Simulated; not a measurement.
# Hf4WF: a trial structure relaxed, part 2 of 4

The task: take a trial cell of Hf4WF to zero force and stress.

DFT PBE, scalar-relativistic, plane waves, PAW. Earlier steps stand in the parts before.

## (3) A loose first relaxation

File input.yaml:

```yaml
crystal:
  lattice:
    - [5.58220769, 0.0, 0.0]
    - [-2.79110385, 4.83433367, 0.0]
    - [0.0, 0.0, 4.08957723]
  atoms:
    - { symbol: Hf, position: [0.33333333, 0.66666667, 0.0] }
    - { symbol: Hf, position: [0.66668264, 0.83334132, 0.5] }
    - { symbol: Hf, position: [0.16665868, 0.83334132, 0.5] }
    - { symbol: Hf, position: [0.16665868, 0.33331736, 0.5] }
    - { symbol: W, position: [0.0, 0.0, 0.0] }
    - { symbol: F, position: [0.66666667, 0.33333333, 0.0] }
basis:
  ecutwfc: 420
kpoints:
  mp_grid: { grid: [6, 6, 4] }
hamiltonian:
  xc: pbe
scf:
  occupations: { method: gaussian, width: 0.1 }
  lower_state_search: "off"
output:
  forces: true
  stress: true
  eigenvalues: true
relax:
  adjacent_minimum: "off"
  f_tol: 0.04
  max_steps: 70
  cell: { stress_tol: 0.4 }
```

Command:

```console
$ dft run input.yaml --threads 1 --pin off --max-ram 2560MiB --backend cpu --events-out ev --progress --plain --runs-dir out
```

The log of the run:

```text
Warning: RAYON_NUM_THREADS=1 ignored (pool sized by the plan → 1); use --threads N
Engine: dft, aarch64-unknown-linux-gnu
Pseudopotentials: kind: paw
Pseudopotential: Hf, paw, valence charge 26, recommended cutoff 420 eV (normal), Hf.paw
Pseudopotential: W, paw, valence charge 14, recommended cutoff 420 eV (normal), W.paw
Pseudopotential: F, paw, valence charge 7, recommended cutoff 420 eV (normal), F.paw
Functional definition: PBE
  parameter kappa = 0.804
  parameter beta = 0.06672455060314922
  exchange = pbe_x(kappa = kappa, mu = beta*pi^2/3)
  correlation = pbe_c(beta = beta)
Crystal: 6 atoms, lattice volume = 110.362 Å³
Basis set: ecut = 420 eV, 2161 PW (Γ), exchange–correlation on 80×80×60 points (8 copies of the dense FFT grid, shifted against one another)
Bands: 75, of which v1, the nominal top of the filled ones, is band 63 counted from 1 (62 counted from 0)
Symmetry: 12 space group operations
Space group: P-6m2 (ITA 187), of the structure as read, at distance tolerance 4.8e-5 Å
k-points: 21 of 144 (time reversal used)
Non-local potential: Hf, projectors of the file, l = 0: 3, l = 1: 2, l = 2: 2, l = 3: 3
Non-local potential: W, projectors of the file, l = 0: 3, l = 1: 2, l = 2: 2, l = 3: 1
Non-local potential: F, projectors of the file, l = 0: 2, l = 1: 2, l = 2: 1
PAW form: soft (Blöchl's): semilocal exchange-correlation on the pseudo side does not see the compensation charge
PAW one-centre angular grid: Hf, 590 points (default); XC on 64 Gauss nodes
PAW one-centre angular grid: W, 590 points (default); XC on 64 Gauss nodes
PAW one-centre angular grid: F, 110 points (default); XC on 64 Gauss nodes
Initial density: superposition of atomic densities (neutral atoms: chi_scale 0, normalization atom), corrected by the library's trained network
Initial wavefunctions: pseudopotential atomic-orbital guess
Functional: x = pbe(κ = 0.804, μ = 0.2195149727645171), c = pbe(β = 0.06672455060314922)
SCF iter   1: F=—  HF=-74068.048868 eV  |F-HF|=—  |Δ(HF+E_count)|=         —  Δρ=1.99e-2  dr2=5.82e-1  ethr=1.77e-3  ⟨swp⟩=5.9  Hψ=5185  notcnv=0  defer=10
preconditioner: auto → LDOS  [metal: Δε(μ)=0.035 eV  Ē_g=17.239 eV  σ=0.100 eV  W_gap=0.19  n_scr=44 (ndim 8)  ℏωp=37.9 eV  f_vac=0.048  D(μ)=4.25/eV (n_scr^D=32)  β→1.0]
SCF iter   2: F=—  HF=-74067.962528 eV  |F-HF|=—  |Δ(HF+E_count)|=   8.63e-2  Δρ=7.69e-3  dr2=1.31e-1  ethr=4.65e-4  ⟨swp⟩=2.4  Hψ=2907  notcnv=0  defer=91
SCF iter   3: F=—  HF=-74067.943631 eV  |F-HF|=—  |Δ(HF+E_count)|=   1.89e-2  Δρ=3.49e-3  dr2=2.58e-2  ethr=1.05e-4  ⟨swp⟩=2.0  Hψ=2800  notcnv=0  defer=91
SCF iter   4: F=—  HF=-74067.938098 eV  |F-HF|=—  |Δ(HF+E_count)|=   5.53e-3  Δρ=1.25e-3  dr2=2.78e-3  ethr=2.07e-5  ⟨swp⟩=2.0  Hψ=2770  notcnv=0  defer=91
SCF iter   5: F=—  HF=-74067.937665 eV  |F-HF|=—  |Δ(HF+E_count)|=   4.33e-4  Δρ=3.50e-4  dr2=1.87e-4  ethr=2.22e-6  ⟨swp⟩=2.2  Hψ=2436  notcnv=0  defer=91
SCF iter   6: F=—  HF=-74067.937647 eV  |F-HF|=—  |Δ(HF+E_count)|=   1.81e-5  Δρ=1.30e-4  dr2=2.09e-5  ethr=1.50e-7  ⟨swp⟩=2.1  Hψ=2559  notcnv=0  defer=91
SCF iter   7: F=—  HF=-74067.937645 eV  |F-HF|=—  |Δ(HF+E_count)|=   1.63e-6  Δρ=3.54e-5  dr2=1.09e-6  ethr=1.68e-8  ⟨swp⟩=2.2  Hψ=2753  notcnv=0  defer=91
SCF iter   8: F=—  HF=-74067.937646 eV  |F-HF|=—  |Δ(HF+E_count)|=   1.26e-6  Δρ=1.12e-5  dr2=1.61e-7  ethr=8.70e-10  ⟨swp⟩=2.3  Hψ=2735  notcnv=0  defer=91
SCF iter   9: F=-74067.937646 eV  HF=-74067.937646 eV  |F-HF|=2.95e-9  |Δ(HF+E_count)|=   2.35e-8  Δρ=4.78e-6  dr2=1.51e-8  ethr=8.00e-11  ⟨swp⟩=12.2  Hψ=8424  notcnv=0
SCF 1 converged in 9 iterations: F = -74067.937646 eV  dr2 = 1.51e-8
relax step   1: F+E_penalty+E_count = -74067.93764649 eV  Δ(F+E_penalty+E_count) = +0.000e0 eV  max|allowed force component| = 1.314e0 eV/Å  Δτ_max = 0.0000 Å  P = +33.281 GPa  Ω = 110.362 Å³  (9 SCF iters, dr2 threshold 1.00e-7 eV, accepted)
Crystal: 6 atoms, lattice volume = 122.854 Å³
Basis set: ecut = 420 eV, 2391 PW (Γ), exchange–correlation on 80×80×60 points (8 copies of the dense FFT grid, shifted against one another)
Initial density: handed on by an earlier stage of this run
Initial wavefunctions: those handed on with the density
SCF iter   1: F=—  HF=-74071.074862 eV  |F-HF|=—  |Δ(HF+E_count)|=         —  Δρ=4.64e-2  dr2=6.86e0  ethr=3.10e-3  ⟨swp⟩=7.2  Hψ=5511  notcnv=0  defer=3
preconditioner: auto → LDOS  [metal: Δε(μ)=0.005 eV  Ē_g=15.755 eV  σ=0.100 eV  W_gap=0.03  n_scr=44 (ndim 8)  ℏωp=35.0 eV  f_vac=0.069  D(μ)=9.70/eV (n_scr^D=118)  β→1.0]
SCF iter   2: F=—  HF=-74070.029070 eV  |F-HF|=—  |Δ(HF+E_count)|=    1.05e0  Δρ=1.87e-2  dr2=6.83e-1  ethr=3.10e-3  ⟨swp⟩=3.0  Hψ=2339  notcnv=0  defer=99
SCF iter   3: F=—  HF=-74070.061895 eV  |F-HF|=—  |Δ(HF+E_count)|=   3.28e-2  Δρ=1.27e-2  dr2=4.58e-1  ethr=5.46e-4  ⟨swp⟩=3.0  Hψ=3273  notcnv=0  defer=99
SCF iter   4: F=—  HF=-74069.951357 eV  |F-HF|=—  |Δ(HF+E_count)|=   1.11e-1  Δρ=3.11e-3  dr2=1.26e-2  ethr=3.67e-4  ⟨swp⟩=3.0  Hψ=2908  notcnv=0  defer=99
SCF iter   5: F=—  HF=-74069.950768 eV  |F-HF|=—  |Δ(HF+E_count)|=   5.89e-4  Δρ=1.03e-3  dr2=1.03e-3  ethr=1.01e-5  ⟨swp⟩=2.0  Hψ=2736  notcnv=0  defer=99
SCF iter   6: F=—  HF=-74069.951430 eV  |F-HF|=—  |Δ(HF+E_count)|=   6.61e-4  Δρ=5.52e-4  dr2=6.24e-4  ethr=8.27e-7  ⟨swp⟩=2.0  Hψ=2787  notcnv=0  defer=99
SCF iter   7: F=—  HF=-74069.951313 eV  |F-HF|=—  |Δ(HF+E_count)|=   1.17e-4  Δρ=1.57e-4  dr2=4.63e-5  ethr=4.99e-7  ⟨swp⟩=2.0  Hψ=2446  notcnv=0  defer=99
SCF iter   8: F=—  HF=-74069.951401 eV  |F-HF|=—  |Δ(HF+E_count)|=   8.83e-5  Δρ=4.70e-5  dr2=1.88e-6  ethr=3.70e-8  ⟨swp⟩=2.0  Hψ=2874  notcnv=0  defer=99
SCF iter   9: F=-74069.951402 eV  HF=-74069.951402 eV  |F-HF|=1.20e-7  |Δ(HF+E_count)|=   8.65e-7  Δρ=1.11e-5  dr2=2.01e-7  ethr=4.80e-10  ⟨swp⟩=11.2  Hψ=8618  notcnv=0
SCF 2 converged in 9 iterations: F = -74069.951402 eV  dr2 = 2.01e-7
relax step   2: F+E_penalty+E_count = -74069.95140184 eV  Δ(F+E_penalty+E_count) = -2.014e0 eV  max|allowed force component| = 1.367e-1 eV/Å  Δτ_max = 0.0377 Å  P = +15.593 GPa  Ω = 122.854 Å³  energy of the carried Pulay correction = -1.415e-2 eV  (9 SCF iters, dr2 threshold 6.00e-7 eV, accepted)
Crystal: 6 atoms, lattice volume = 136.270 Å³
Basis set: ecut = 420 eV, 2679 PW (Γ), exchange–correlation on 80×80×60 points (8 copies of the dense FFT grid, shifted against one another)
iter 1 solved again at ethr=2.90e-3 eV; its pass at ethr=3.10e-3 eV (dr2=3.63e0 eV) is discarded
SCF iter   1: F=—  HF=-74071.429565 eV  |F-HF|=—  |Δ(HF+E_count)|=         —  Δρ=3.61e-2  dr2=3.62e0  ethr=2.90e-3  ⟨swp⟩=1.1  Hψ=7054  notcnv=0
preconditioner: auto → LDOS  [metal: Δε(μ)=0.009 eV  Ē_g=15.616 eV  σ=0.100 eV  W_gap=0.05  n_scr=44 (ndim 8)  ℏωp=33.2 eV  f_vac=0.080  D(μ)=9.11/eV (n_scr^D=82)  β→1.0]
SCF iter   2: F=—  HF=-74070.765380 eV  |F-HF|=—  |Δ(HF+E_count)|=   6.64e-1  Δρ=9.24e-3  dr2=1.56e-1  ethr=2.90e-3  ⟨swp⟩=2.3  Hψ=2102  notcnv=0
SCF iter   3: F=—  HF=-74070.859748 eV  |F-HF|=—  |Δ(HF+E_count)|=   9.44e-2  Δρ=8.62e-3  dr2=6.87e-2  ethr=1.24e-4  ⟨swp⟩=3.2  Hψ=3787  notcnv=0  defer=113
SCF iter   4: F=—  HF=-74070.722494 eV  |F-HF|=—  |Δ(HF+E_count)|=   1.37e-1  Δρ=3.41e-3  dr2=2.70e-2  ethr=5.50e-5  ⟨swp⟩=2.0  Hψ=2901  notcnv=0  defer=113
SCF iter   5: F=—  HF=-74070.718157 eV  |F-HF|=—  |Δ(HF+E_count)|=   4.34e-3  Δρ=6.99e-4  dr2=8.09e-4  ethr=2.16e-5  ⟨swp⟩=2.0  Hψ=2362  notcnv=0  defer=113
SCF iter   6: F=—  HF=-74070.718587 eV  |F-HF|=—  |Δ(HF+E_count)|=   4.30e-4  Δρ=5.10e-4  dr2=4.03e-4  ethr=6.47e-7  ⟨swp⟩=2.0  Hψ=2772  notcnv=0  defer=113
SCF iter   7: F=—  HF=-74070.718633 eV  |F-HF|=—  |Δ(HF+E_count)|=   4.60e-5  Δρ=1.51e-4  dr2=2.25e-5  ethr=3.22e-7  ⟨swp⟩=2.0  Hψ=2436  notcnv=0  defer=109
SCF iter   8: F=—  HF=-74070.718638 eV  |F-HF|=—  |Δ(HF+E_count)|=   5.59e-6  Δρ=1.23e-4  dr2=2.42e-5  ethr=1.80e-8  ⟨swp⟩=2.0  Hψ=2763  notcnv=0  defer=108
SCF iter   9: F=—  HF=-74070.718634 eV  |F-HF|=—  |Δ(HF+E_count)|=   3.98e-6  Δρ=4.85e-5  dr2=2.06e-6  ethr=1.80e-8  ⟨swp⟩=2.0  Hψ=2542  notcnv=0  defer=108
SCF iter  10: F=-74070.718634 eV  HF=-74070.718634 eV  |F-HF|=6.22e-8  |Δ(HF+E_count)|=   4.67e-7  Δρ=1.45e-5  dr2=1.77e-7  ethr=4.80e-10  ⟨swp⟩=10.0  Hψ=7343  notcnv=0
SCF 3 converged in 10 iterations: F = -74070.718634 eV  dr2 = 1.77e-7
relax step   3: F+E_penalty+E_count = -74070.71863374 eV  Δ(F+E_penalty+E_count) = -7.672e-1 eV  max|allowed force component| = 2.022e-1 eV/Å  Δτ_max = 0.0034 Å  P = +3.090 GPa  Ω = 136.270 Å³  energy of the carried Pulay correction = -2.777e-2 eV  (10 SCF iters, dr2 threshold 6.00e-7 eV, accepted)
[... 13 lines left out ...]
relax step   4: F+E_penalty+E_count = -74070.76104080 eV  Δ(F+E_penalty+E_count) = -4.241e-2 eV  max|allowed force component| = 3.736e-2 eV/Å  Δτ_max = 0.0081 Å  P = +0.379 GPa  Ω = 140.240 Å³  energy of the carried Pulay correction = -3.152e-2 eV  (8 SCF iters, dr2 threshold 6.00e-7 eV, accepted)
[... 11 lines left out ...]
relax step   5: F+E_penalty+E_count = -74070.76133471 eV  Δ(F+E_penalty+E_count) = -2.939e-4 eV  max|allowed force component| = 4.761e-3 eV/Å  Δτ_max = 0.0016 Å  P = +0.009 GPa  Ω = 140.816 Å³  energy of the carried Pulay correction = -3.205e-2 eV  (6 SCF iters, dr2 threshold 6.00e-7 eV, accepted)
[... 13 lines left out ...]
relax step   6: F+E_penalty+E_count = -74070.86666828 eV  Δ(F+E_penalty+E_count) = -1.053e-1 eV  max|allowed force component| = 7.133e-3 eV/Å  Δτ_max = 0.0000 Å  P = +1.015 GPa  Ω = 140.816 Å³  stress off target by 1.32e0 GPa  SCF on the basis re-selected at this cell (its energy is not comparable with the rows above)  (8 SCF iters)
[... 12 lines left out ...]
relax step   7: F+E_penalty+E_count = -74070.87065582 eV  Δ(F+E_penalty+E_count) = -3.988e-3 eV  max|allowed force component| = 7.542e-2 eV/Å  Δτ_max = 0.0015 Å  P = +0.005 GPa  Ω = 142.537 Å³  energy of the carried Pulay correction = -1.359e-3 eV  (6 SCF iters, dr2 threshold 6.00e-7 eV, accepted)
[... 10 lines left out ...]
relax step   8: F+E_penalty+E_count = -74070.87096951 eV  Δ(F+E_penalty+E_count) = -3.137e-4 eV  max|allowed force component| = 9.235e-3 eV/Å  Δτ_max = 0.0026 Å  P = +0.005 GPa  Ω = 142.591 Å³  energy of the carried Pulay correction = -1.403e-3 eV  (6 SCF iters, dr2 threshold 3.56e-7 eV, accepted)
iter 1 solved again at ethr=2.44e-8 eV; its pass at ethr=3.10e-3 eV (dr2=3.05e-5 eV) is discarded
SCF iter   1: F=—  HF=-74070.872371 eV  |F-HF|=—  |Δ(HF+E_count)|=         —  Δρ=7.62e-5  dr2=1.02e-6  ethr=2.44e-8  ⟨swp⟩=3.8  Hψ=10505  notcnv=0
preconditioner: auto → LDOS  [metal: Δε(μ)=0.047 eV  Ē_g=15.566 eV  σ=0.100 eV  W_gap=0.25  n_scr=44 (ndim 8)  ℏωp=32.5 eV  f_vac=0.072  D(μ)=6.46/eV (n_scr^D=58)  β→1.0]
SCF iter   2: F=—  HF=-74070.872449 eV  |F-HF|=—  |Δ(HF+E_count)|=   7.84e-5  Δρ=4.16e-5  dr2=1.76e-6  ethr=8.13e-10  ⟨swp⟩=3.1  Hψ=3464  notcnv=0
SCF iter   3: F=—  HF=-74070.872449 eV  |F-HF|=—  |Δ(HF+E_count)|=   7.15e-7  Δρ=9.46e-6  dr2=1.41e-7  ethr=8.13e-10  ⟨swp⟩=2.2  Hψ=2873  notcnv=0
SCF iter   4: F=—  HF=-74070.872449 eV  |F-HF|=—  |Δ(HF+E_count)|=   7.31e-8  Δρ=3.36e-6  dr2=1.75e-8  ethr=1.13e-10  ⟨swp⟩=2.0  Hψ=2868  notcnv=0
SCF iter   5: F=-74070.872449 eV  HF=-74070.872449 eV  |F-HF|=9.90e-10  |Δ(HF+E_count)|=   2.97e-9  Δρ=7.95e-7  dr2=8.98e-10  ethr=3.07e-12  ⟨swp⟩=4.3  Hψ=6927  notcnv=0
SCF 9 converged in 5 iterations: F = -74070.872449 eV  dr2 = 8.98e-10
relax step   9: F+E_penalty+E_count = -74070.87244856 eV  Δ(F+E_penalty+E_count) = -1.479e-3 eV  max|allowed force component| = 9.105e-3 eV/Å  Δτ_max = 0.0000 Å  P = +0.005 GPa  Ω = 142.591 Å³  stress off target by 1.05e-2 GPa  SCF on the basis re-selected at this cell (its energy is not comparable with the rows above)  (5 SCF iters)
basis re-selected at this cell: Δ(F+E_penalty+E_count) = -1.479e-3 eV, ΔP = +0.000 GPa vs the last step (what re-selecting the basis moved, of the pressure what is left beyond the Pulay correction that the steps carried, after the strain that the cell walked since its last selection, with what the two solves' SCF thresholds leave and, on support functions, any second-order correction that the steps lacked; it is no measure of the basis error at this ecutwfc). This SCF's stress stands 1.05e-2 GPa from its target on what of the cell is left free (relax.cell.stress_tol is 4.00e-1 GPa) and its largest allowed force component is 9.11e-3 eV/Å (relax.f_tol is 4.00e-2 eV/Å): within both
SCF converged after 5 iterations
Free energy (F): -74070.872449 eV
Harris-Foulkes:  -74070.872449 eV  (|F-HF|=9.90e-10)
Internal energy: -74070.840136 eV  (E = F + TS)
E sigma→0 (E₀):  -74070.856292 eV
Entropy (-TS):   -0.032313 eV (-5.385 meV/atom)
Fermi energy:    13.928305 eV
--- Per-component energies (eV) ---
  E_band       = -589.857006
  E_kinetic    = 2356.844140
  E_local      = -27699.726405  (includes V_loc(G=0)·N_el)
  E_nonlocal   = -4898.678578
  E_hartree    = 12781.988416
  E_xc         = -1544.686766
  E_vxc        = -1402.339978  (∫ρ·V_xc dr)
  E_paw        = -36476.427719  (= ΣΔE_a)
  E_vpaw       = 5490.068430  (= ΣTr[D̂ρ^β])
  E_aug_tail   = 0.001938  (compensation charges beyond the density's cutoff)
  E_ewald      = -18590.155162
  E_smearing   = -0.032313  (= −TS)
  E_closure    = -0.000000  (closes the sum)
  Σ components = -74070.872449   (vs F -74070.872449, Δ=0.00e0)
--- Forces (eV/Å), atoms counted from 1 ---
  atom   1  Hf    -0.00000000     0.00000000     0.00000000
  atom   2  Hf     0.00788524     0.00455255    -0.00000000
  atom   3  Hf    -0.00788524     0.00455255    -0.00000000
  atom   4  Hf     0.00000000    -0.00910509     0.00000000
  atom   5  W      0.00000000     0.00000000     0.00000000
  atom   6  F     -0.00000000     0.00000000    -0.00000000
  max |Σ_I F_I| component: 1.39e-17 eV/Å
--- Stress (GPa, compression-positive) ---
        0.010506      -0.000000       0.000000
       -0.000000       0.010506       0.000000
        0.000000       0.000000      -0.005438
  P = ⅓ Tr σ = 0.0052 GPa (0.052 kbar)
--- Band table (eV; the first three rows and the last of 21) ---
  k-point 0: bands = ["-59.3024", "-47.7871", "-47.6084", "-47.5632", "-47.5632", "-23.5876", "-23.5876", "-23.5338", "-16.8579", "-16.7924", "-16.7040", "-16.7040", "-16.4526", "-16.4526", "-16.2565", "-16.2565", "-16.2007", "-15.9040", "-15.8158", "-15.8158", "-6.9601", "2.2079", "2.2080", "2.2362", "2.2362", "2.2533", "2.2533", "2.2621", "2.3587", "2.3587", "2.3604", "2.3715", "2.3715", "2.3738", "2.3742", "2.4108", "2.4108", "2.4243", "2.4243", "2.4459", "2.4459", "2.4530", "2.4672", "2.4681", "2.4998", "2.5122", "2.5122", "2.5144", "2.5144", "7.6156", "10.6856", "11.0782", "11.0782", "11.5574", "12.2289", "12.2289", "12.4089", "12.4089", "12.8057", "12.8057", "12.8558", "13.2399", "13.2775", "14.4539", "14.4539", "14.8123", "14.8123", "16.8994", "16.8994", "17.2272", "17.7109", "18.0294", "18.0294", "18.0501", "18.1267"]
  k-point 1: bands = ["-59.3024", "-47.7782", "-47.6177", "-47.5631", "-47.5631", "-23.5902", "-23.5902", "-23.5317", "-17.0189", "-16.7065", "-16.7065", "-16.5583", "-16.5583", "-16.5412", "-16.2005", "-16.1251", "-16.1251", "-16.0037", "-15.8324", "-15.8324", "-6.9584", "2.2075", "2.2085", "2.2354", "2.2354", "2.2529", "2.2529", "2.2612", "2.3594", "2.3594", "2.3596", "2.3706", "2.3706", "2.3736", "2.3770", "2.4107", "2.4107", "2.4254", "2.4254", "2.4452", "2.4452", "2.4552", "2.4592", "2.4684", "2.4999", "2.5107", "2.5107", "2.5136", "2.5136", "8.3322", "11.0020", "11.0020", "11.0205", "11.1319", "11.3354", "11.6848", "11.6848", "12.9738", "12.9738", "13.1888", "13.1888", "13.4422", "14.3247", "14.3247", "15.0925", "15.0925", "15.3637", "16.0378", "16.3679", "17.5708", "17.5708", "17.7699", "17.7699", "17.8548", "18.1274"]
  k-point 2: bands = ["-59.3023", "-47.7681", "-47.6282", "-47.5631", "-47.5631", "-23.5927", "-23.5927", "-23.5295", "-17.0620", "-16.7022", "-16.7022", "-16.6280", "-16.6280", "-16.3886", "-16.2003", "-16.1222", "-16.0293", "-16.0293", "-15.8559", "-15.8559", "-6.9568", "2.2070", "2.2090", "2.2348", "2.2348", "2.2524", "2.2524", "2.2604", "2.3589", "2.3606", "2.3606", "2.3682", "2.3682", "2.3730", "2.3803", "2.4109", "2.4109", "2.4275", "2.4275", "2.4442", "2.4442", "2.4483", "2.4606", "2.4686", "2.4999", "2.5091", "2.5091", "2.5133", "2.5133", "9.4910", "10.3725", "10.9397", "10.9397", "11.0347", "11.2772", "11.2885", "11.2885", "13.5210", "13.5210", "13.5997", "14.0900", "14.0900", "14.3069", "14.3069", "14.5705", "14.8765", "14.8765", "15.2821", "16.3766", "16.3766", "16.7769", "17.6795", "17.8806", "18.1001", "18.1001"]
  k-point 20: bands = ["-59.3023", "-47.7681", "-47.6067", "-47.5848", "-47.5631", "-23.5928", "-23.5926", "-23.5290", "-16.8376", "-16.7375", "-16.7022", "-16.5553", "-16.4954", "-16.4238", "-16.2902", "-16.2840", "-16.0937", "-16.0293", "-15.9381", "-15.8587", "-6.9563", "2.2073", "2.2089", "2.2345", "2.2347", "2.2521", "2.2523", "2.2610", "2.3605", "2.3625", "2.3641", "2.3659", "2.3697", "2.3699", "2.4009", "2.4139", "2.4169", "2.4275", "2.4364", "2.4403", "2.4473", "2.4526", "2.4624", "2.4733", "2.4770", "2.4851", "2.4877", "2.5054", "2.5109", "10.5861", "10.8321", "11.0019", "11.2085", "11.2388", "11.4405", "11.8975", "12.1414", "12.6305", "13.2000", "13.2413", "13.4557", "13.5017", "13.9723", "14.5477", "14.5525", "14.9496", "14.9577", "15.0527", "15.4673", "15.9888", "16.1802", "16.5750", "17.1526", "17.3205", "17.6115"]
--- Relaxed structure (7 steps of the walk, 7 accepted, 2 SCFs on fresh bases) ---
  F+E_penalty+E_count = -74070.87244856 eV   max|allowed force component| = 9.105e-3 eV/Å   (the final SCF, on the basis selected at the relaxed cell)
  cell:  # Å, volume = 142.5910 Å³
    - [6.010999882340246, 3.108494522056382e-9, -1.9737174746117618e-17]
    - [-3.0054999438621586, 5.205678598697678, 9.868587381898132e-18]
    - [-1.445963763769275e-17, -7.115421879513947e-34, 4.556885109758206]
  atoms:
    - { symbol: Hf, position: [0.3333333333333333, 0.6666666666666667, 1.181767330435956e-34] }
    - { symbol: Hf, position: [0.6760242947012935, 0.8380121473506468, 0.5] }
    - { symbol: Hf, position: [0.16198785264935334, 0.838012147350647, 0.5] }
    - { symbol: Hf, position: [0.16198785264935325, 0.3239757052987065, 0.5] }
    - { symbol: W, position: [-3.273790350246313e-19, -2.541741107688309e-19, -2.1249334481171006e-34] }
    - { symbol: F, position: [0.6666666666666666, 0.33333333333333337, -3.851859888774472e-34] }
```

Run time: 6.5 min. Hardware: 1 thread of Arm Neoverse N1, shared host; peak memory 0.5 GiB.

Step by step:

| step | E - E(step 1) (eV/cell) | largest force component (eV/Å) | pressure (GPa) | volume (Å³) |
| --- | --- | --- | --- | --- |
| 1 | 0.0000 | 1.3141 | 33.28 | 110.36 |
| 2 | -2.0138 | 0.1367 | 15.59 | 122.85 |
| 3 | -2.7810 | 0.2022 | 3.09 | 136.27 |
| 4 | -2.8234 | 0.0374 | 0.38 | 140.24 |
| 5 | -2.8237 | 0.0048 | 0.01 | 140.82 |
| 6 | -2.9290 | 0.0071 | 1.02 | 140.82 |
| 7 | -2.9330 | 0.0754 | 0.00 | 142.54 |
| 8 | -2.9333 | 0.0092 | 0.00 | 142.59 |
| 9 | -2.9348 | 0.0091 | 0.01 | 142.59 |

Step 1 is the start. Steps 6, 9 each repeat the geometry before them on a plane-wave basis chosen anew, so the energy can jump there without any move.

|  | before | after | change |
| --- | --- | --- | --- |
| a (Å) | 5.582 | 6.011 | +7.7 % |
| b (Å) | 5.582 | 6.011 | +7.7 % |
| c (Å) | 4.090 | 4.557 | +11.4 % |
| volume (Å³/atom) | 18.39 | 23.77 | +29.2 % |
| shortest distance (Å) | 2.603 | 2.835 | +8.9 % |
| space group (0.01 Å) | P-6m2 | P-6m2 | same |

The run keeps the 12 symmetry operations of the start, so it could not have lowered the symmetry.

(Continued in part 3 of 4.)
